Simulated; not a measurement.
# C2H6BFO: a spread of methods and bases, part 2 of 2

Gaussian basis; the settings change from run to run. The steps go on from the part before.

### 7 BLYP/cc-pVTZ

Options: a point charge of 1.00 e beside it, D4 dispersion, the search for lower states set to full.

in.yaml reads:

```yaml
crystal:
  periodic: [false, false, false]
  atoms:
    - {symbol: C, position_ang: [-1.364394, 0.711106, 0.538476]}
    - {symbol: O, position_ang: [-0.241034, 1.227789, -0.135297]}
    - {symbol: B, position_ang: [0.818583, 0.482667, -0.508872]}
    - {symbol: C, position_ang: [0.993226, -1.057861, -0.270558]}
    - {symbol: F, position_ang: [1.779226, 1.165201, -1.136042]}
    - {symbol: H, position_ang: [-1.458467, 1.207123, 1.506862]}
    - {symbol: H, position_ang: [-2.259069, 0.924278, -0.050042]}
    - {symbol: H, position_ang: [-1.294037, -0.367678, 0.698148]}
    - {symbol: H, position_ang: [0.947554, -1.307033, 0.794024]}
    - {symbol: H, position_ang: [1.947438, -1.412793, -0.660077]}
    - {symbol: H, position_ang: [0.196274, -1.629799, -0.756023]}
basis:
  gaussian: {orbitals: cc-pVTZ, point_charges: [{charge: 1.00, position_ang: [5.427, -0.216, 0.561]}]}
hamiltonian: {xc: {name: BLYP}, dispersion: d4}
scf: {lower_state_search: full}
```

The run is started by

```console
dft run in.yaml --threads 4 --pin off --events-out ev --progress --plain --max-ram 10444MiB
```

What it wrote:

```text
Functional definition: BLYP
  name "BLYP"
  cite "Becke, Phys. Rev. A 38, 3098 (1988) doi:10.1103/PhysRevA.38.3098"
  cite "Lee, Yang & Parr, Phys. Rev. B 37, 785 (1988) doi:10.1103/PhysRevB.37.785"
  parameter beta = 0.0042
  parameter a = 0.04918
  parameter b = 0.132
  parameter c = 0.2533
  parameter d = 0.349
  exchange = b88_x(beta = beta)
  correlation = lyp_c(a = a, b = b, c = c, d = d)
1213 factors; their error is unknown
mean field evaluation 1: about -7601.6048 eV, gradient 8.6e1 eV
mean field evaluation 2: about -7577.7558 eV, gradient 1.3e2 eV
mean field evaluation 4: about -7615.9576 eV, gradient 1.0e1 eV
mean field evaluation 8: about -7616.1443 eV, gradient 2.7e-1 eV
mean field evaluation 16: about -7616.1075 eV, gradient 5.2e-4 eV
mean field -7616.10747878 eV, -279.8867874621 hartree, gradient 5.5e-5 eV, S^2 0.000000; 0 other end points of the search recorded, 0 dependent functions left out
reference -7616.10782497 eV, -279.8868001843 hartree; 20, 20 occupied and 214, 214 virtual orbitals, 1213 factors
Total energy: -7616.48794194 eV, -279.9007692254 hartree
```

Run time: 2.1 s. Hardware: 4 threads of Arm Neoverse V1, shared host.

### 8 B2PLYP/x2c-TZVPPall

in.yaml, as its differences from that of step 7:

```diff
@@ -15,4 +15,4 @@
 basis:
-  gaussian: {orbitals: cc-pVTZ, point_charges: [{charge: 1.00, position_ang: [5.427, -0.216, 0.561]}]}
-hamiltonian: {xc: {name: BLYP}, dispersion: d4}
-scf: {lower_state_search: full}
+  gaussian: {orbitals: x2c-TZVPPall}
+hamiltonian: {xc: {name: B2PLYP}}
+output: {forces: true}
```

The command is unchanged.

What it wrote, shortened:

```text
Functional definition: B2PLYP
  name "B2PLYP"
  cite "Grimme, J. Chem. Phys. 124, 034108 (2006) doi:10.1063/1.2148954"
  cite "Becke, Phys. Rev. A 38, 3098 (1988) doi:10.1103/PhysRevA.38.3098"
  cite "Lee, Yang & Parr, Phys. Rev. B 37, 785 (1988) doi:10.1103/PhysRevB.37.785"
[...]
1442 factors; integrals over basis functions are off by at most 1.0e-3 eV
[...]
mean field -7609.57843637 eV, -279.6468495790 hartree, gradient 6.4e-6 eV, S^2 0.000000; 0 other end points of the search recorded, 0 dependent functions left out
5 core orbitals not correlated: weight in the atoms' cores, before any rotation towards them, 1.000 or more for the frozen orbitals, at most 0.000 for the correlated occupied ones
reference -7609.57860609 eV, -279.6468558163 hartree; 15, 15 occupied and 219, 219 virtual orbitals, 1442 factors
second order -30.35470847 eV of doubles, -0.00000000 eV of singles
[...]
Atom 1 at    -0.241034     1.227789    -0.135297 Å, force     0.113085     0.187651    -0.097433 eV/Å
Atom 2 at     0.818583     0.482667    -0.508872 Å, force     0.003862    -0.079878     0.015372 eV/Å
Atom 3 at     0.993226    -1.057861    -0.270558 Å, force     0.028961    -0.189036     0.024484 eV/Å
Atom 4 at     1.779226     1.165201    -1.136042 Å, force     0.156025     0.082302    -0.095649 eV/Å
Atom 5 at    -1.458467     1.207123     1.506862 Å, force     0.012933    -0.059050    -0.115421 eV/Å
Atom 6 at    -2.259069     0.924278    -0.050042 Å, force     0.107720    -0.025392     0.068947 eV/Å
Atom 7 at    -1.294037    -0.367678     0.698148 Å, force    -0.014249     0.139039    -0.018606 eV/Å
Atom 8 at     0.947554    -1.307033     0.794024 Å, force     0.008992     0.019841    -0.106132 eV/Å
Atom 9 at     1.947438    -1.412793    -0.660077 Å, force    -0.092947     0.028122     0.039637 eV/Å
Atom 10 at     0.196274    -1.629799    -0.756023 Å, force     0.082656     0.051997     0.047230 eV/Å
Dipole moment:    -0.369533    -0.364076     0.262459 e Å
```

Wall time 14 s (4 threads of Arm Neoverse V1, shared host); peak memory 0.78 GiB.

Largest force 0.496 eV/Å, dipole 2.79 D.

### 9 CCSD/STO-3G

Options: atoms shaken by 0.15 Å, finite nuclei, correlated electrons set to all.

in.yaml reads:

```yaml
crystal:
  periodic: [false, false, false]
  atoms:
    - {symbol: C, position_ang: [-1.420120, 0.865723, 0.388784]}
    - {symbol: O, position_ang: [-0.080752, 1.318583, -0.114665]}
    - {symbol: B, position_ang: [0.724380, 0.632720, -0.226443]}
    - {symbol: C, position_ang: [0.965384, -1.014705, -0.221172]}
    - {symbol: F, position_ang: [1.746942, 1.405894, -0.897685]}
    - {symbol: H, position_ang: [-1.369259, 1.186043, 1.444938]}
    - {symbol: H, position_ang: [-2.071080, 0.921490, -0.369531]}
    - {symbol: H, position_ang: [-1.132155, -0.323838, 0.569307]}
    - {symbol: H, position_ang: [1.014176, -1.404199, 0.772314]}
    - {symbol: H, position_ang: [1.924444, -1.202867, -0.833939]}
    - {symbol: H, position_ang: [0.381709, -1.786540, -0.821579]}
basis:
  gaussian: {orbitals: STO-3G, nuclear_model: gaussian}
hamiltonian: {xc: {name: HF}}
correlation: {method: ccsd, electrons: all}
```

Launched as before.

What it wrote, shortened:

```text
Functional definition: HF
  name "HF"
  cite "Fock, Z. Phys. 61, 126 (1930) doi:10.1007/BF01340294"
  parent pbe
[...]
440 factors; integrals over basis functions are off by at most 1.0e-4 eV
[...]
mean field -7467.74408731 eV, -274.4345333898 hartree, gradient 2.1e-6 eV, S^2 0.000000; 0 other end points of the search recorded, 0 dependent functions left out
reference -7467.74408731 eV, -274.4345333898 hartree; 20, 20 occupied and 11, 11 virtual orbitals, 440 factors
second order -5.74431155 eV of doubles, -0.00000000 eV of singles
cycle   1  -6.68673725 eV  change   -9.4e-1 eV  update   9.6e-2
[...]
cycle   9  -7.29825624 eV  change    4.5e-6 eV  update   2.6e-5
Total energy: -7475.04234355 eV, -274.7027393597 hartree
```

Run time: 0.25 s. Hardware: 4 threads of Arm Neoverse V1, shared host.

T1 0.010.

### 10 PBE/6-31G*

Options: charge +1, multiplicity 2, coordinates scaled by 1.12, D3(BJ) with three-body dispersion, relativity set to scalar, the search for lower states set to off.

in.yaml reads:

```yaml
crystal:
  periodic: [false, false, false]
  atoms:
    - {symbol: C, position_ang: [-1.528121, 0.796439, 0.603093]}
    - {symbol: O, position_ang: [-0.269959, 1.375124, -0.151533]}
    - {symbol: B, position_ang: [0.916813, 0.540587, -0.569937]}
    - {symbol: C, position_ang: [1.112413, -1.184804, -0.303025]}
    - {symbol: F, position_ang: [1.992733, 1.305025, -1.272368]}
    - {symbol: H, position_ang: [-1.633483, 1.351978, 1.687685]}
    - {symbol: H, position_ang: [-2.530157, 1.035191, -0.056047]}
    - {symbol: H, position_ang: [-1.449321, -0.411800, 0.781926]}
    - {symbol: H, position_ang: [1.061261, -1.463877, 0.889306]}
    - {symbol: H, position_ang: [2.181130, -1.582328, -0.739286]}
    - {symbol: H, position_ang: [0.219827, -1.825375, -0.846746]}
basis:
  gaussian: {orbitals: "6-31G*"}
total_charge: 1
magnetization: {spin_polarized: true, initial_magnetization: 1}
hamiltonian: {xc: {name: PBE}, dispersion: d3bjatm, pseudopotentials: {relativity: scalar}}
scf: {lower_state_search: off}
output: {forces: true}
```

Same command.

What it wrote, shortened:

```text
Functional definition: PBE
  name "PBE"
  cite "Perdew, Burke & Ernzerhof, Phys. Rev. Lett. 77, 3865 (1996) doi:10.1103/PhysRevLett.77.3865"
  parent pbe
[...]
1006 factors; their error is unknown
[...]
mean field -7597.48088065 eV, -279.2022726065 hartree, gradient 1.5e-6 eV, S^2 0.753329; 0 other end points of the search recorded, 0 dependent functions left out
[...]
reference -7597.48090379 eV, -279.2022734568 hartree; 20, 19 occupied and 67, 68 virtual orbitals, 1006 factors
Total energy: -7597.63784151 eV, -279.2080408116 hartree
Relativity: scalar
Atom 0 at    -1.528121     0.796439     0.603093 Å, force    -0.010577    -0.269912     0.611316 eV/Å
Atom 1 at    -0.269959     1.375124    -0.151533 Å, force    -0.173762    -3.069246     1.220042 eV/Å
Atom 2 at     0.916813     0.540587    -0.569937 Å, force     1.538096     2.039354    -1.764974 eV/Å
Atom 3 at     1.112413    -1.184804    -0.303025 Å, force     0.293225    -1.490881     0.708660 eV/Å
Atom 4 at     1.992733     1.305025    -1.272368 Å, force    -3.818134    -2.752870     2.430816 eV/Å
Atom 5 at    -1.633483     1.351978     1.687685 Å, force     0.489395    -0.885573    -2.734437 eV/Å
Atom 6 at    -2.530157     1.035191    -0.056047 Å, force     2.240035    -0.370809     1.120910 eV/Å
Atom 7 at    -1.449321    -0.411800     0.781926 Å, force    -0.024854     2.701044    -0.844411 eV/Å
Atom 8 at     1.061261    -1.463877     0.889306 Å, force     0.153638     0.912647    -2.657763 eV/Å
Atom 9 at     2.181130    -1.582328    -0.739286 Å, force    -2.367867     1.321991     0.944880 eV/Å
Atom 10 at     0.219827    -1.825375    -0.846746 Å, force     1.680804     1.864257     0.964960 eV/Å
Dipole moment:    -0.724067    -0.588813     0.419174 e Å
Checks for a lower state left out: stability, starts, cluster_reference, orbital_swaps, neighbouring_geometries, increment
```

Run time: 1.3 s. Hardware: 4 threads of Arm Neoverse V1, shared host.

Largest force 5.298 eV/Å, ⟨S²⟩ 0.753.

### 11 The runs in one table

```
                level  charge  multiplicity               geometry  functions  energy (eV)    time
      MP2/aug-cc-pVTZ       1             2                relaxed        368    -7590.663    73 s
   r2SCAN0/def2-mTZVP       0             1                relaxed        118    -7613.151     3 s
CAM-B3LYP/def2-mTZVPP       0             1                 scaled        135    -7613.135   1.7 s
         HF/def2-SVPD       0             1                relaxed        154    -7568.438  0.55 s
      RPA/aug-cc-pVTZ       0             1                relaxed        368    -7608.011    16 s
         BLYP/cc-pVTZ       0             1  relaxed, point charge        234    -7616.488   2.1 s
  B2PLYP/x2c-TZVPPall       0             1                relaxed        239    -7617.774    14 s
          CCSD/STO-3G       0             1                 shaken         31    -7475.042  0.25 s
           PBE/6-31G*       1             2                 scaled         87    -7597.638   1.3 s
```

### 12 Results

What follows sums up all 2 parts.

| quantity | value |
| --- | --- |
| runs | 9 |
| quickest | CCSD/STO-3G, 0.25 s |
| slowest | MP2/aug-cc-pVTZ, 73 s |
| spread of total energies, same state and geometry | 49.3 eV |
| dipole, same state and geometry | 2.79 to 2.88 D |

**Reading.** Run time spans a factor of 290, from CCSD/STO-3G to MP2/aug-cc-pVTZ. The jobs differ in tasks and options as well as level. At the PBE0-D4/def2-TZVP geometry and in the same state, the sound runs without point charges leave forces up to 0.50 eV/Å (B2PLYP/x2c-TZVPPall), against 7.4 eV/Å where the atoms were moved.
